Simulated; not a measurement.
# Ti2Cd: response to strain, displacements and fields

Aim: for Ti2Cd, compute the phonons at Γ and, if it has a gap, its response to an electric field, read the electric field gradients at the nuclei and compute the elastic constants.

Computed with an electronic-structure code (DFT PBEsol, scalar-relativistic, plane waves, PAW, unless a step's input says otherwise).

2 further runs of the same task are left out: 2 set aside as unsound or not needed.

## (1) The structure to begin with

Symmetry: I4/mmm, No. 139, tetragonal system. The conventional cell has a = 2.828 Å, b = 2.828 Å, c = 13.215 Å, α = 90.00°, β = 90.00°, γ = 90.00°. Around Ti (site symmetry 4mm) lie 8 Ti at 2.80 to 2.83 Å and 4 Cd at 3.06 Å. Cd (site symmetry 4/mmm) is surrounded by 4 Cd at 2.83 Å and 8 Ti at 3.06 Å.

Coordinates:

```cif
data_structure
_symmetry_space_group_name_H-M 'P 1'
_symmetry_Int_Tables_number 1
_cell_length_a 6.9036
_cell_length_b 6.9036
_cell_length_c 6.9036
_cell_angle_alpha 156.358
_cell_angle_beta 156.358
_cell_angle_gamma 33.681
_cell_volume 52.86
loop_
_atom_site_label
_atom_site_type_symbol
_atom_site_fract_x
_atom_site_fract_y
_atom_site_fract_z
_atom_site_occupancy
Ti1 Ti 0.32437 0.32437 0.00000 1
Ti2 Ti 0.67563 0.67563 0.00000 1
Cd1 Cd 0.00000 0.00000 0.00000 1
```

This cell was relaxed beforehand with the same method: volume 17.62 Å³/atom, gap on the mesh none (metal).

## (2) Phonons at the zone centre

File input.yaml:

```yaml
crystal:
  lattice:
    - [-1.4142491972, 1.4142491972, 6.6075639653]
    - [1.4142491972, -1.4142491972, 6.6075639653]
    - [1.4142491972, 1.4142491972, -6.6075639653]
  atoms:
    - { symbol: Ti, position: [0.3243730042, 0.3243730042, 0.0] }
    - { symbol: Ti, position: [0.6756269958, 0.6756269958, 0.0] }
    - { symbol: Cd, position: [0.0, 0.0, 0.0] }
basis:
  ecutwfc: 420
kpoints:
  mp_grid: { grid: [20, 20, 20] }
hamiltonian:
  xc: pbesol
scf:
  occupations: { method: fermi_dirac, width: 0.15 }
output:
  eigenvalues: true
phonons:
  method: dfpt
  eigenvectors: true
```

Run with:

```sh
$ dft run input.yaml --threads 1 --pin off --max-ram 3072MiB --backend cpu --events-out ev --progress --plain --runs-dir out
```

Log:

```text
Warning: RAYON_NUM_THREADS=1 ignored (pool sized by the plan → 1); use --threads N
zone centre: on kpoints.mp_grid the ground state, and the responses unless they are solved on pairs of k-points, stand on 1166 of the mesh's 8000 k-points, reduced under 4 symmetry operations, with k and −k counted as one. Each operation leaves every solved displacement unchanged or reverses it
Engine: dft, aarch64-unknown-linux-gnu
Pseudopotentials: kind: paw
Pseudopotential: Ti, paw, valence charge 12, recommended cutoff 420 eV (normal), Ti.paw
Pseudopotential: Cd, paw, valence charge 20, recommended cutoff 420 eV (normal), Cd.paw
Functional definition: PBEsol
  exchange = pbesol_x
  correlation = pbesol_c
Crystal: 3 atoms, lattice volume = 52.863 Å³
Basis set: ecut = 420 eV, 1043 PW (Γ), exchange–correlation on 96×96×96 points (8 copies of the dense FFT grid, shifted against one another)
Bands: 27, of which v1, the nominal top of the filled ones, is band 22 counted from 1 (21 counted from 0)
Symmetry: 16 space group operations
k-points: 1166 of 8000 (irreducible under 4 space group operations, time reversal used)
Non-local potential: Ti, projectors of the file, l = 0: 3, l = 1: 2, l = 2: 3, l = 3: 1
Non-local potential: Cd, projectors of the file, l = 0: 3, l = 1: 2, l = 2: 2, l = 3: 1
PAW form: soft (Blöchl's): semilocal exchange-correlation on the pseudo side does not see the compensation charge
PAW frozen core: Ti, regenerated for the run's functional, and the local potential with it (the file was generated under x = pbe(κ = 0.804, μ = 0.2195149727645171), c = pbe(β = 0.06672455060314922))
PAW frozen core: Cd, regenerated for the run's functional, and the local potential with it (the file was generated under x = pbe(κ = 0.804, μ = 0.2195149727645171), c = pbe(β = 0.06672455060314922))
PAW one-centre angular grid: Ti, 590 points (default); XC on 64 Gauss nodes
PAW one-centre angular grid: Cd, 590 points (default); XC on 64 Gauss nodes
Initial density: superposition of atomic densities (neutral atoms: chi_scale 0, normalization atom), corrected by the library's trained network
Initial wavefunctions: pseudopotential atomic-orbital guess
Functional: x = pbesol(κ = 0.804, μ = 0.12345679012345678), c = pbesol(β = 0.046)
SCF iter   1: F=—  HF=-13132.250342 eV  |F-HF|=—  |Δ(HF+E_count)|=         —  Δρ=7.21e-3  dr2=2.86e-2  ethr=1.77e-3  ⟨swp⟩=3.9  Hψ=101343  notcnv=0
preconditioner: auto → Kerker (q_TF=auto, 2.646 Å⁻¹)  [metal: Δε(μ)=0.003 eV  Ē_g=6.702 eV  σ=0.150 eV  W_gap=0.00  n_scr=20 (ndim 8)  ℏωp=22.8 eV  f_vac=0.000  D(μ)=2.28/eV (n_scr^D=20)]
SCF iter   2: F=—  HF=-13132.245059 eV  |F-HF|=—  |Δ(HF+E_count)|=   5.28e-3  Δρ=2.99e-3  dr2=7.66e-3  ethr=6.49e-5  ⟨swp⟩=2.1  Hψ=48356  notcnv=0
SCF iter   3: F=—  HF=-13132.243958 eV  |F-HF|=—  |Δ(HF+E_count)|=   1.10e-3  Δρ=9.06e-4  dr2=1.47e-3  ethr=1.74e-5  ⟨swp⟩=2.4  Hψ=41838  notcnv=0
SCF iter   4: F=—  HF=-13132.243727 eV  |F-HF|=—  |Δ(HF+E_count)|=   2.32e-4  Δρ=2.04e-4  dr2=4.44e-5  ethr=3.34e-6  ⟨swp⟩=2.0  Hψ=37266  notcnv=0
SCF iter   5: F=—  HF=-13132.243712 eV  |F-HF|=—  |Δ(HF+E_count)|=   1.47e-5  Δρ=7.80e-5  dr2=4.69e-6  ethr=1.01e-7  ⟨swp⟩=2.0  Hψ=43283  notcnv=0
SCF iter   6: F=—  HF=-13132.243704 eV  |F-HF|=—  |Δ(HF+E_count)|=   8.14e-6  Δρ=1.87e-5  dr2=1.91e-7  ethr=1.07e-8  ⟨swp⟩=2.0  Hψ=37560  notcnv=0
SCF iter   7: F=—  HF=-13132.243729 eV  |F-HF|=—  |Δ(HF+E_count)|=   2.54e-5  Δρ=2.85e-6  dr2=4.40e-9  ethr=4.34e-10  ⟨swp⟩=2.2  Hψ=44860  notcnv=0
SCF iter   8: F=—  HF=-13132.243729 eV  |F-HF|=—  |Δ(HF+E_count)|=  4.44e-10  Δρ=5.25e-7  dr2=1.42e-10  ethr=1.00e-11  ⟨swp⟩=2.0  Hψ=43330  notcnv=0
SCF iter   9: F=-13132.243729 eV  HF=-13132.243729 eV  |F-HF|=3.64e-12  |Δ(HF+E_count)|=  7.28e-12  Δρ=1.50e-7  dr2=8.71e-12  ethr=1.00e-12  ⟨swp⟩=5.0  Hψ=127865  notcnv=0
the search or the solves at the SCF's close seem to have found levels that the self-consistency loop had missed (the run counts 2). By its estimate they hold 5.47e-12 electrons. The energies and the density leave them out; if the run goes on with those levels, later outputs use occupations computed again with them
SCF 1 converged in 9 iterations: F = -13132.243729 eV  dr2 = 8.71e-12
DFPT response loops at Γ: preconditioner auto → Kerker (q_TF=auto, 2.646 Å⁻¹) (partly filled bands, converged f_vac=0.000); β = 1.00, the filter's whole step (`scf.mixing.beta` (0.50) is not read by the response loops under this deck's `scf.mixing.preconditioner`; to damp them name `kerker` or `kerker_dos`, under which they read `scf.mixing.beta`, and type it under 1.00, their step now; both keys bind the ground state too); Broyden in place of MSR1
the response loops of the zone centre start from zero, take more passes and end by a threshold: the memory limit or budget leaves too little room for the subspace of the ground state's own states beside the solves, or none could be made (phonons.method)
```

It took 21 min on 1 thread of Arm Neoverse V2, shared host.

It was stopped at the time limit.

## (3) Field gradients

input.yaml, as its differences from that of step 2:

```diff
@@ -18,5 +18,11 @@
 output:
+  forces: true
+  stress: true
   eigenvalues: true
-phonons:
-  method: dfpt
-  eigenvectors: true
+  efg: {}
+checkpoint:
+  read: start.run
+  write: ck
+  compress: false
+  write_wavefunctions: false
+  write_every: 100000
```

Run with:

```sh
$ dft run input.yaml --threads 1 --pin off --max-ram 3072MiB --backend cpu --events-out ev --progress --plain --runs-dir out
```

Log (excerpt; [...] marks lines left out):

```text
Warning: RAYON_NUM_THREADS=1 ignored (pool sized by the plan → 1); use --threads N
[...]
Cd: output.efg is read without spin–orbit coupling, which moves field gradients at and beside such atoms by some per cent and up to a factor of two; PAW files take it under magnetization.noncollinear and magnetization.spin_orbit
[...]
[... 4 set-up lines as earlier in the session ...]
[...]
Crystal: 3 atoms, lattice volume = 52.863 Å³
Basis set: ecut = 420 eV, 1043 PW (Γ), FFT grids on a1+a3, a2+a3, a3, exchange–correlation on 40×40×96 points (8 copies of the dense FFT grid, shifted against one another)
Bands: 27, of which v1, the nominal top of the filled ones, is band 22 counted from 1 (21 counted from 0)
[... 1 set-up line as earlier in the session ...]
[...]
Fermi energy:    14.647928 eV
[...]
--- Forces (eV/Å), atoms counted from 1 ---
  atom   1  Ti     0.00000000    -0.00000000     0.00046171
  atom   2  Ti     0.00000000    -0.00000000    -0.00046171
  atom   3  Cd    -0.00000000     0.00000000    -0.00000000
[...]
--- Stress (GPa, compression-positive) ---
       -0.004439       0.000000      -0.000000
        0.000000      -0.004439      -0.000000
        0.000000       0.000000      -0.004046
  P = ⅓ Tr σ = -0.0043 GPa (-0.043 kbar)
--- PAW observables at the nuclei: V_zz in 10²¹ V/m², potentials from the cell's mean, atoms counted from 1 ---
  atom   1  Ti V_zz =    -0.275712   η = 0.0000   by run symmetry: allowed
            electrostatic potential = -2532.739093 V   contact ρ = none
  atom   2  Ti V_zz =    -0.275712   η = 0.0000   by run symmetry: allowed
            electrostatic potential = -2532.739093 V   contact ρ = none
  atom   3  Cd V_zz =    -9.513064   η = 0.0000   by run symmetry: allowed
            electrostatic potential = -7710.199006 V   contact ρ = none
--- Band table (eV; the first three rows and the last of 641) ---
[... band rows left out ...]
[...]
```

It took 36 s on 1 thread of Arm Neoverse V2, shared host; peak memory 0.9 GiB.

Field gradients at the distinct sites:

```csv
atom,V_zz (10²¹ V/m²),η
Ti1,-0.276,0.00
Cd3,-9.51,0.00
```

[end of part 1 of 2]
